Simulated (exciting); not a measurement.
# Ta3Ru (Fm-3m) in exciting: equation of state

How stiff is Ta3Ru in PBEsol, and what volume does it want? The cell is scaled to several volumes.

All numbers are computed with exciting sodium; they aren't measurements. Logs are shortened: lines on timing, memory, paths and dates and some standing lists are left out, and cuts for length are marked.

## 1. Starting point

It takes space group Fm-3m (No. 225, cubic). The conventional cell has a = 6.437 Å, b = 6.437 Å, c = 6.437 Å, α = 90.00°, β = 90.00°, γ = 90.00°. Around Ta (site symmetry m-3m) lie 8 Ta at 2.79 Å. Ta (site symmetry -43m) has 4 Ta at 2.79 Å and 4 Ru at 2.79 Å as nearest neighbours. Ru (site symmetry m-3m) is surrounded by 8 Ta at 2.79 Å.

The cell comes from a database or a generator and needn't be the stable form of this composition.

## 2. Equation of state, PBEsol, 15.67 Å³/atom (volume scaled by 0.94)

Input file input.xml:

```xml
<input>
  <title>Ta3Ru</title>
  <structure speciespath="./" tshift="false">
    <crystal scale="1">
      <basevect>0.000000000000 5.957529523277 5.957529523277</basevect>
      <basevect>5.957529523277 0.000000000000 5.957529523277</basevect>
      <basevect>5.957529523277 5.957529523277 0.000000000000</basevect>
    </crystal>
    <species speciesfile="Ta.xml" rmt="2.3">
      <atom coord="0.500000000000 0.500000000000 0.500000000000"/>
      <atom coord="0.750000000000 0.750000000000 0.750000000000"/>
      <atom coord="0.250000000000 0.250000000000 0.250000000000"/>
    </species>
    <species speciesfile="Ru.xml" rmt="2.3">
      <atom coord="0.000000000000 0.000000000000 0.000000000000"/>
    </species>
  </structure>
  <groundstate do="fromscratch" ngridk="7 7 7" rgkmax="9" gmaxvr="14" lmaxapw="10" lmaxmat="10" lmaxvr="8" xctype="GGA_PBE_SOL" stype="Fermi Dirac" swidth="0.00183747" nempty="30" ValenceRelativity="iora*" epsengy="1e-05" epspot="1e-05" maxscl="60" outputlevel="normal"/>
</input>
```

Potentials or basis: all-electron LAPW+lo, shipped species files, valence relativity iora*.

Command:

```sh
> OMP_NUM_THREADS=1 exciting_smp
```

INFO.OUT:

```text
================================================================================
EXCITING SODIUM started
[... 10 lines left out ...]

 Lattice vectors (cartesian) :
      0.0000000000      5.9575295233      5.9575295233
      5.9575295233      0.0000000000      5.9575295233
      5.9575295233      5.9575295233      0.0000000000

 Reciprocal lattice vectors (cartesian) :
     -0.5273314452      0.5273314452      0.5273314452
      0.5273314452     -0.5273314452      0.5273314452
      0.5273314452      0.5273314452     -0.5273314452

 Unit cell volume                           :     422.8911585065
 Brillouin zone volume                      :       0.5865580503

 Species :    1 (Ta)
     parameters loaded from                 :    Ta.xml
     name                                   :    tantalum
     nuclear charge                         :     -73.00000000
     electronic charge                      :      73.00000000
     atomic mass                            :  329847.84330000
     muffin-tin radius                      :       2.30000000
     # of radial points in muffin-tin       :     450

     atomic positions (lattice) :
       1 :   0.50000000  0.50000000  0.50000000
       2 :   0.75000000  0.75000000  0.75000000
       3 :   0.25000000  0.25000000  0.25000000

 Species :    2 (Ru)
     parameters loaded from                 :    Ru.xml
     name                                   :    ruthenium
     nuclear charge                         :     -44.00000000
     electronic charge                      :      44.00000000
     atomic mass                            :  184239.33920000
     muffin-tin radius                      :       2.30000000
     # of radial points in muffin-tin       :     400

     atomic positions (lattice) :
       1 :   0.00000000  0.00000000  0.00000000

 Total number of atoms per unit cell        :       4

 Spin treatment                             :    spin-unpolarised

 Number of Bravais lattice symmetries       :      48
 Number of crystal symmetries               :      48

 k-point grid                               :       7    7    7
 Total number of k-points                   :      20
 k-point set is reduced with crystal symmetries

 R^MT_min * |G+k|_max (rgkmax)              :       9.00000000
 Species with R^MT_min                      :       1 (Ta)
 Maximum |G+k| for APW functions            :       3.91304348
 Maximum |G| for potential and density      :      14.00000000

 G-vector grid sizes                        :      40    40    40
 Total number of G-vectors                  :   19603

 Maximum angular momentum used for
     APW functions                          :      10
     computing H and O matrix elements      :      10
     potential and density                  :       8
     inner part of muffin-tin               :       2

 Total nuclear charge                       :    -263.00000000
 Total electronic charge                    :     263.00000000
 Total core charge                          :     166.00000000
 Total valence charge                       :      97.00000000

 Number of empty states                     :      30
 Total number of valence states             :      79

 Maximum Hamiltonian size                   :     538
 Maximum number of plane-waves              :     444
 Total number of local-orbitals             :      94

 Exchange-correlation type                  :      22
     PBEsol, Phys. Rev. Lett. 100, 136406 (2008)
     Generalised gradient approximation (GGA)

[... 20 lines left out ...]
+ SCF iteration number :    1                                                  +
++++++++++++++++++++++++++++++++++++++++++++++++++++++++++++++++++++++++++++++++
 Total energy                               :    -51347.33579586
 _______________________________________________________________
 Fermi energy                               :         0.55066564
 Kinetic energy                             :     57341.83117178
 Coulomb energy                             :   -107619.91020215
 Exchange energy                            :     -1051.73234385
 Correlation energy                         :       -17.52442164

 DOS at Fermi energy (states/Ha/cell)       :        58.74845237

 Electron charges :
     core                                   :       166.00000000
     core leakage                           :         0.00002924
     valence                                :        97.00000000
     interstitial                           :        10.63691141
     charge in muffin-tin spheres :
                  atom     1    Ta          :        70.77693509
                  atom     2    Ta          :        70.38159312
                  atom     3    Ta          :        70.38159312
                  atom     4    Ru          :        40.82296725
     total charge in muffin-tins            :       252.36308859
     total charge                           :       263.00000000

++++++++++++++++++++++++++++++++++++++++++++++++++++++++++++++++++++++++++++++++
+ SCF iteration number :    2                                                  +
++++++++++++++++++++++++++++++++++++++++++++++++++++++++++++++++++++++++++++++++
 Total energy                               :    -51374.80567468
 _______________________________________________________________
 Fermi energy                               :         0.53584314
 Kinetic energy                             :     57335.75111695
 Coulomb energy                             :   -107639.94225170
 Exchange energy                            :     -1053.08775198
 Correlation energy                         :       -17.52678795

 DOS at Fermi energy (states/Ha/cell)       :        39.05664777

 Electron charges :
     core                                   :       166.00000000
     core leakage                           :         0.00002854
     valence                                :        97.00000000
     interstitial                           :         9.62696925
     charge in muffin-tin spheres :
                  atom     1    Ta          :        70.13660895
                  atom     2    Ta          :        70.01284191
                  atom     3    Ta          :        70.01284191
                  atom     4    Ru          :        43.21073798
     total charge in muffin-tins            :       253.37303075
     total charge                           :       263.00000000

 RMS change in effective potential (target) :  0.171283      ( 0.100000E-04)
 Absolute change in total energy   (target) :   27.4699      ( 0.100000E-04)
 Charge distance                   (target) :  0.190020E-01  ( 0.100000E-04)

++++++++++++++++++++++++++++++++++++++++++++++++++++++++++++++++++++++++++++++++
+ SCF iteration number :    3                                                  +
++++++++++++++++++++++++++++++++++++++++++++++++++++++++++++++++++++++++++++++++
 Total energy                               :    -51393.37543852
 _______________________________________________________________
 Fermi energy                               :         0.53946918
 Kinetic energy                             :     57319.54782530
 Coulomb energy                             :   -107642.47832522
 Exchange energy                            :     -1052.91477952
 Correlation energy                         :       -17.53015908

 DOS at Fermi energy (states/Ha/cell)       :        42.19816747

 Electron charges :
     core                                   :       166.00000000
     core leakage                           :         0.00002784
     valence                                :        97.00000000
     interstitial                           :        10.03662754
     charge in muffin-tin spheres :
                  atom     1    Ta          :        70.46351217
                  atom     2    Ta          :        70.34260994
                  atom     3    Ta          :        70.34260994
                  atom     4    Ru          :        41.81464042
     total charge in muffin-tins            :       252.96337246
     total charge                           :       263.00000000
[... 348 lines left out ...]
 Electron charges :
     core                                   :       166.00000000
     core leakage                           :         0.00002789
     valence                                :        97.00000000
     interstitial                           :         9.83271718
     charge in muffin-tin spheres :
                  atom     1    Ta          :        70.47659727
                  atom     2    Ta          :        70.30549554
                  atom     3    Ta          :        70.30549554
                  atom     4    Ru          :        42.07969446
     total charge in muffin-tins            :       253.16728282
     total charge                           :       263.00000000

 RMS change in effective potential (target) :  0.161821E-07  ( 0.100000E-04)
 Absolute change in total energy   (target) :  0.311996E-05  ( 0.100000E-04)
 Charge distance                   (target) :  0.691100E-08  ( 0.100000E-04)

++++++++++++++++++++++++++++++++++++++++++++++++++++++++++++++++++++++++++++++++
+ SCF iteration number :   16                                                  +
++++++++++++++++++++++++++++++++++++++++++++++++++++++++++++++++++++++++++++++++
 Total energy                               :    -51394.03255822
 _______________________________________________________________
 Fermi energy                               :         0.53417355
 Kinetic energy                             :     57317.58757297
 Coulomb energy                             :   -107641.09337670
 Exchange energy                            :     -1052.99731672
 Correlation energy                         :       -17.52943778

 DOS at Fermi energy (states/Ha/cell)       :        37.84706274

 Electron charges :
     core                                   :       166.00000000
     core leakage                           :         0.00002789
     valence                                :        97.00000000
     interstitial                           :         9.83271715
     charge in muffin-tin spheres :
                  atom     1    Ta          :        70.47659725
                  atom     2    Ta          :        70.30549552
                  atom     3    Ta          :        70.30549552
                  atom     4    Ru          :        42.07969456
     total charge in muffin-tins            :       253.16728285
     total charge                           :       263.00000000

 RMS change in effective potential (target) :  0.381918E-08  ( 0.100000E-04)
 Absolute change in total energy   (target) :  0.132417E-05  ( 0.100000E-04)
 Charge distance                   (target) :  0.105840E-08  ( 0.100000E-04)

++++++++++++++++++++++++++++++++++++++++++++++++++++++++++++++++++++++++++++++++
| Convergency criteria checked for the last 2 iterations                       +
| Convergence targets achieved. Performing final SCF iteration                 +
++++++++++++++++++++++++++++++++++++++++++++++++++++++++++++++++++++++++++++++++
 Total energy                               :    -51394.03255591
 _______________________________________________________________
 Fermi energy                               :         0.53417355
 Kinetic energy                             :     57317.58757389
 Coulomb energy                             :   -107641.09337536
 Exchange energy                            :     -1052.99731666
 Correlation energy                         :       -17.52943777

 DOS at Fermi energy (states/Ha/cell)       :        37.84706284

 Electron charges :
     core                                   :       166.00000000
     core leakage                           :         0.00002789
     valence                                :        97.00000000
     interstitial                           :         9.83271714
     charge in muffin-tin spheres :
                  atom     1    Ta          :        70.47659726
                  atom     2    Ta          :        70.30549551
                  atom     3    Ta          :        70.30549551
                  atom     4    Ru          :        42.07969458
     total charge in muffin-tins            :       253.16728286
     total charge                           :       263.00000000

++++++++++++++++++++++++++++++++++++++++++++++++++++++++++++++++++++++++++++++++
[... 12 lines left out ...]
| EXCITING SODIUM stopped                                                      =
================================================================================
```

Wall time 2.1 min (1 thread of Intel Xeon 6975P-C (Granite Rapids), shared host); peak memory 0.21 GiB.

Results:

* Free energy: -1398502.8822 eV
* Band gap on the k mesh: none (metal or under the smearing width)
* All electrons inside the program's atomic spheres: Ta 70.48, 70.31; Ru 42.08 (radii Ta 2.3, Ru 2.3 bohr)

Caveat: the log's total energy holds no entropy term; the free energy is that total less TS from the occupations.

(Part 1 of 2 ends here.)
